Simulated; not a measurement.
**Li: response to strain**

Li is deformed so: equal xy, yz and zx engineering shear strains of +2 %. What stress and forces result, by LAPW, PAW and all-electron datasets made for the crystal?

Computed with an electronic-structure code (DFT PBEsol, scalar-relativistic, unless a step's input says otherwise).

## (1) The structure to begin with

Symmetry: P6_3/mmc, No. 194, hexagonal system. Conventional cell: a = 3.111 Å, b = 3.111 Å, c = 5.093 Å, α = 90.00°, β = 90.00°, γ = 120.00°. Li (site symmetry -6m2) has 12 Li at 3.11 to 3.12 Å as nearest neighbours.

As a file:

```cif
data_structure
_symmetry_space_group_name_H-M 'P 1'
_symmetry_Int_Tables_number 1
_cell_length_a 3.1110
_cell_length_b 3.1110
_cell_length_c 5.0930
_cell_angle_alpha 90.000
_cell_angle_beta 90.000
_cell_angle_gamma 120.000
_cell_volume 42.69
loop_
_atom_site_label
_atom_site_type_symbol
_atom_site_fract_x
_atom_site_fract_y
_atom_site_fract_z
_atom_site_occupancy
Li1 Li 0.33333 0.66667 0.25000 1
Li2 Li 0.66667 0.33333 0.75000 1
```

Atoms are numbered in the order of the input: Li1, Li2.

## (2) The deformed structure

Space group P6_3/mmc before, P-1 after.

## (3) All-electron LAPW

Contents of input.yaml:

```yaml
crystal:
  lattice:
    - [3.1110021516, 0.0311100215, 0.0311100215]
    - [-1.5285590069, 2.6786518837, 0.0113870582]
    - [0.05093, 0.05093, 5.093]
  atoms:
    - { symbol: Li, position: [0.3333333333, 0.6666666667, 0.25] }
    - { symbol: Li, position: [0.6666666667, 0.3333333333, 0.75] }
kpoints:
  mp_grid: { grid: [15, 15, 8] }
  band_path:
    path:
      - [0.0, 0.0, 0.0]
      - [0.0, -0.5, 0.0]
      - [0.0, 0.0, 0.5]
      - [0.0, 0.0, 0.0]
      - [-0.5, 0.0, 0.0]
      - [-0.5, 0.5, -0.5]
      - [0.0, 0.0, 0.0]
      - [-0.5, 0.0, -0.5]
      - [-0.5, 0.5, 0.0]
    npoints: 5
scf:
  occupations: { method: fermi_dirac, width: 0.08 }
hamiltonian:
  xc: pbesol
  pseudopotentials: { kind: all_electron, lapw: { basis_error: 0.0005 } }
output:
  forces: true
  stress: true
  eigenvalues: true
```

Launch:

```sh
dft run input.yaml --threads 1 --pin off --max-ram 3072MiB --backend cpu --events-out ev --progress --plain --runs-dir out
```

Output, cut to the lines that bear on the results:

```text
LAPW: plane waves up to 4.411 Å⁻¹, error target 5.0e-4 eV per atom; small_component_spin mean_spin; Li in spheres of 1.542 Å, 3 of its electrons in bands, Dirac shells []
[...]
Pseudopotentials: kind: all_electron
Pseudopotential: Li, LAPW, valence charge 3, Koelling and Harmon's equation, gaussian nucleus
Functional definition: PBEsol
[...]
Crystal: 2 atoms, lattice volume = 42.675 Å³
Basis set: ecut = 74.13496559460263 eV, 63 PW (Γ), exchange–correlation at level 2
Bands: 7, of which v1, the nominal top of the filled ones, is band 3 counted from 1 (2 counted from 0)
Symmetry: 2 space group operations
Space group: P-1 (ITA 2), of the structure as read, at distance tolerance 3.5e-5 Å
k-points: 901 of 1800
[...]
SCF iter   1: F=—  HF=-406.007346 eV  |F-HF|=—  |Δ(HF+E_count)|=         —  Δρ=1.62e-3  dr2=1.26e-3  ethr=2.14e-5  ⟨swp⟩=4.4  Hψ=56815  notcnv=0
[...]
SCF iter   4: F=-406.005112 eV  HF=-406.005112 eV  |F-HF|=4.10e-9  |Δ(HF+E_count)|=   3.13e-6  Δρ=5.72e-6  dr2=2.47e-8  ethr=2.42e-7  ⟨swp⟩=2.0  Hψ=21600  notcnv=0
[...]
the search or the solves at the SCF's close seem to have found levels that the self-consistency loop had missed (the run counts 1). By its estimate they hold under 1e-12 electrons; where the run keeps them, the occupations were computed again with them
NSCF: frozen V_eff on 41 k-points
SCF converged after 4 iterations
Free energy (F): -406.005112 eV
[...]
E sigma→0 (E₀):  -405.994380 eV
Entropy (-TS):   -0.021464 eV (-10.732 meV/atom)
Fermi energy:    0.751365 eV
[...]
--- Forces (eV/Å), atoms counted from 1 ---
  atom   1  Li    -0.00659325    -0.00006855     0.00064309
  atom   2  Li     0.00659325     0.00006855    -0.00064309
[...]
--- Stress (GPa, compression-positive) ---
       -0.680508      -0.114451      -0.108049
       -0.114451      -0.662441      -0.106721
       -0.108049      -0.106721      -0.662990
  P = ⅓ Tr σ = -0.6686 GPa (-6.686 kbar)
--- Band table (eV; the first three rows and the last of 901) ---
  k-point 0: bands = ["-45.2927", "-45.2774", "-2.7427", "0.7480", "3.4907", "12.6969", "12.9814"]
[...]
```

Wall time 18 s (1 thread of Arm Neoverse V1, shared host); peak memory 0.39 GiB.

Read from it: pressure -0.67 GPa; no gap; largest force 0.007 eV/Å.

## (4) Frozen-core PAW

Contents of input.yaml:

```yaml
crystal:
  lattice:
    - [3.1110021516, 0.0311100215, 0.0311100215]
    - [-1.5285590069, 2.6786518837, 0.0113870582]
    - [0.05093, 0.05093, 5.093]
  atoms:
    - { symbol: Li, position: [0.3333333333, 0.6666666667, 0.25] }
    - { symbol: Li, position: [0.6666666667, 0.3333333333, 0.75] }
kpoints:
  mp_grid: { grid: [15, 15, 8] }
scf:
  occupations: { method: fermi_dirac, width: 0.08 }
hamiltonian:
  xc: pbesol
  pseudopotentials: { kind: paw }
output:
  forces: true
  stress: true
  eigenvalues: true
  efg: { contact_densities: true }
```

Launch:

```sh
dft run input.yaml --threads 1 --pin off --max-ram 3072MiB --backend cpu --events-out ev --progress --plain --runs-dir out
```

Output, cut to the lines that bear on the results:

```text
[...]
Pseudopotentials: kind: paw
Pseudopotential: Li, paw, valence charge 3, recommended cutoff 420 eV (normal)
[... 1 set-up line as earlier in the session ...]
[...]
Crystal: 2 atoms, lattice volume = 42.675 Å³
Basis set: ecut = 420 eV, 821 PW (Γ), exchange–correlation on 48×48×72 points (8 copies of the dense FFT grid, shifted against one another)
Bands: 7, of which v1, the nominal top of the filled ones, is band 3 counted from 1 (2 counted from 0)
[... 2 set-up lines as earlier in the session ...]
k-points: 901 of 1800
[...]
SCF iter   1: F=—  HF=-406.003487 eV  |F-HF|=—  |Δ(HF+E_count)|=         —  Δρ=1.47e-3  dr2=3.26e-4  ethr=1.77e-3  ⟨swp⟩=4.0  Hψ=42713  notcnv=0
[...]
Entropy (-TS):   -0.021464 eV (-10.732 meV/atom)
Fermi energy:    0.860245 eV
[...]
--- Forces (eV/Å), atoms counted from 1 ---
  atom   1  Li    -0.00659799    -0.00006861     0.00071138
  atom   2  Li     0.00659799     0.00006861    -0.00071138
[...]
--- Stress (GPa, compression-positive) ---
       -0.680722      -0.114608      -0.108227
       -0.114608      -0.662600      -0.106911
       -0.108227      -0.106911      -0.662846
  P = ⅓ Tr σ = -0.6687 GPa (-6.687 kbar)
--- PAW observables at the nuclei: V_zz in 10²¹ V/m², potentials from the cell's mean, atoms counted from 1 ---
  atom   1  Li V_zz =    -0.006126   η = 0.7809   by run symmetry: allowed
            electrostatic potential = -160.637577 V   contact ρ = 93.249949 e/Å³
  atom   2  Li V_zz =    -0.006126   η = 0.7809   by run symmetry: allowed
            electrostatic potential = -160.637577 V   contact ρ = 93.249949 e/Å³
--- Band table (eV; the first three rows and the last of 901) ---
  k-point 0: bands = ["-45.1648", "-45.1494", "-2.6350", "0.8567", "3.6010", "12.8031", "13.0876"]
[...]
```

Run time: 14 s. Hardware: 1 thread of Arm Neoverse V1, shared host; peak memory 0.56 GiB.

Result: pressure -0.67 GPa; no gap; largest force 0.007 eV/Å.

## (5) Datasets made for this crystal

Edit input.yaml of step 4 so:

```diff
@@ -14,3 +14,3 @@
   xc: pbesol
-  pseudopotentials: { kind: paw }
+  pseudopotentials: { kind: all_electron, datasets: crystal }
 output:
```

Launch:

```sh
dft run input.yaml --threads 1 --pin off --max-ram 3072MiB --backend cpu --events-out ev --progress --plain --runs-dir out
```

Output, cut to the lines that bear on the results:

```text
[...]
[... 1 set-up line as earlier in the session ...]
Pseudopotential: Li, paw, valence charge 1, recommended cutoff 100 eV (normal), Koelling and Harmon's equation, gaussian nucleus
[... 1 set-up line as earlier in the session ...]
[...]
Crystal: 2 atoms, lattice volume = 42.675 Å³
Basis set: ecut = 100 eV, 99 PW (Γ), exchange–correlation on 24×24×36 points (8 copies of the dense FFT grid, shifted against one another)
Bands: 5, of which v1, the nominal top of the filled ones, is band 1 counted from 1 (0 counted from 0)
[... 2 set-up lines as earlier in the session ...]
k-points: 901 of 1800
[...]
SCF iter   1: F=—  HF=-405.968067 eV  |F-HF|=—  |Δ(HF+E_count)|=         —  Δρ=2.77e-3  dr2=4.27e-3  ethr=2.11e-4  ⟨swp⟩=5.0  Hψ=34967  notcnv=0
[...]
Fermi energy:    0.751365 eV
[...]
  The terms above E_closure are by the made datasets' own strengths, without shells solved beside the bands.
--- Forces (eV/Å), atoms counted from 1 ---
  atom   1  Li    -0.00659383    -0.00006910     0.00074682
  atom   2  Li     0.00659383     0.00006910    -0.00074682
[...]
--- Stress (GPa, compression-positive) ---
       -0.682023      -0.114530      -0.108177
       -0.114530      -0.663913      -0.106859
       -0.108177      -0.106859      -0.664334
  P = ⅓ Tr σ = -0.6701 GPa (-6.701 kbar)
--- PAW observables at the nuclei: V_zz in 10²¹ V/m², potentials from the cell's mean, atoms counted from 1 ---
  atom   1  Li V_zz =    -0.005385   η = 0.7475   by run symmetry: allowed
            electrostatic potential = -160.413755 V   contact ρ = 93.255784 e/Å³
  atom   2  Li V_zz =    -0.005385   η = 0.7475   by run symmetry: allowed
            electrostatic potential = -160.413755 V   contact ρ = 93.255784 e/Å³
--- Band table (eV; the first three rows and the last of 901) ---
  k-point 0: bands = ["-2.7427", "0.7480", "3.4907"]
[...]
```

Run time: 13 s. Hardware: 1 thread of Arm Neoverse V1, shared host; peak memory 0.39 GiB.

Result: pressure -0.67 GPa; no gap; largest force 0.007 eV/Å.

## (6) Side by side

Stress (GPa, compression positive):

```
          method     xx     yy     zz     yz     xz     xy
            LAPW  -0.68  -0.66  -0.66  -0.11  -0.11  -0.11
             PAW  -0.68  -0.66  -0.66  -0.11  -0.11  -0.11
crystal datasets  -0.68  -0.66  -0.66  -0.11  -0.11  -0.11
```

Forces (eV/Å):

```
atom  LAPW x  LAPW y  LAPW z   PAW x  PAW y   PAW z  crystal datasets x  crystal datasets y  crystal datasets z
 Li1  -0.007   0.000   0.001  -0.007  0.000   0.001              -0.007               0.000               0.001
 Li2   0.007   0.000  -0.001   0.007  0.000  -0.001               0.007               0.000              -0.001
```

```
          method  pressure (GPa)  largest force (eV/Å)  Vzz Li1 (10²¹ V/m²)  SCF cycles, all passes
            LAPW           -0.67                 0.007                    –                       4
             PAW           -0.67                 0.007                -0.01                       6
crystal datasets           -0.67                 0.007                -0.01                       5
```

## (7) Results

| quantity | value |
| --- | --- |
| pressure | LAPW -0.67, PAW -0.67, crystal datasets -0.67 GPa |
| largest shear or deviatoric stress (LAPW) | 0.11 GPa |

The largest part of the stress beyond the pressure is 0.11 GPa in size, in the xy component; the atoms are carried along and not relaxed. No run of the undeformed cell stands beside it, so the pressure holds what the given cell had before the change. PAW: stress within 0.01 GPa of LAPW. Crystal datasets: stress within 0.01 GPa of LAPW.
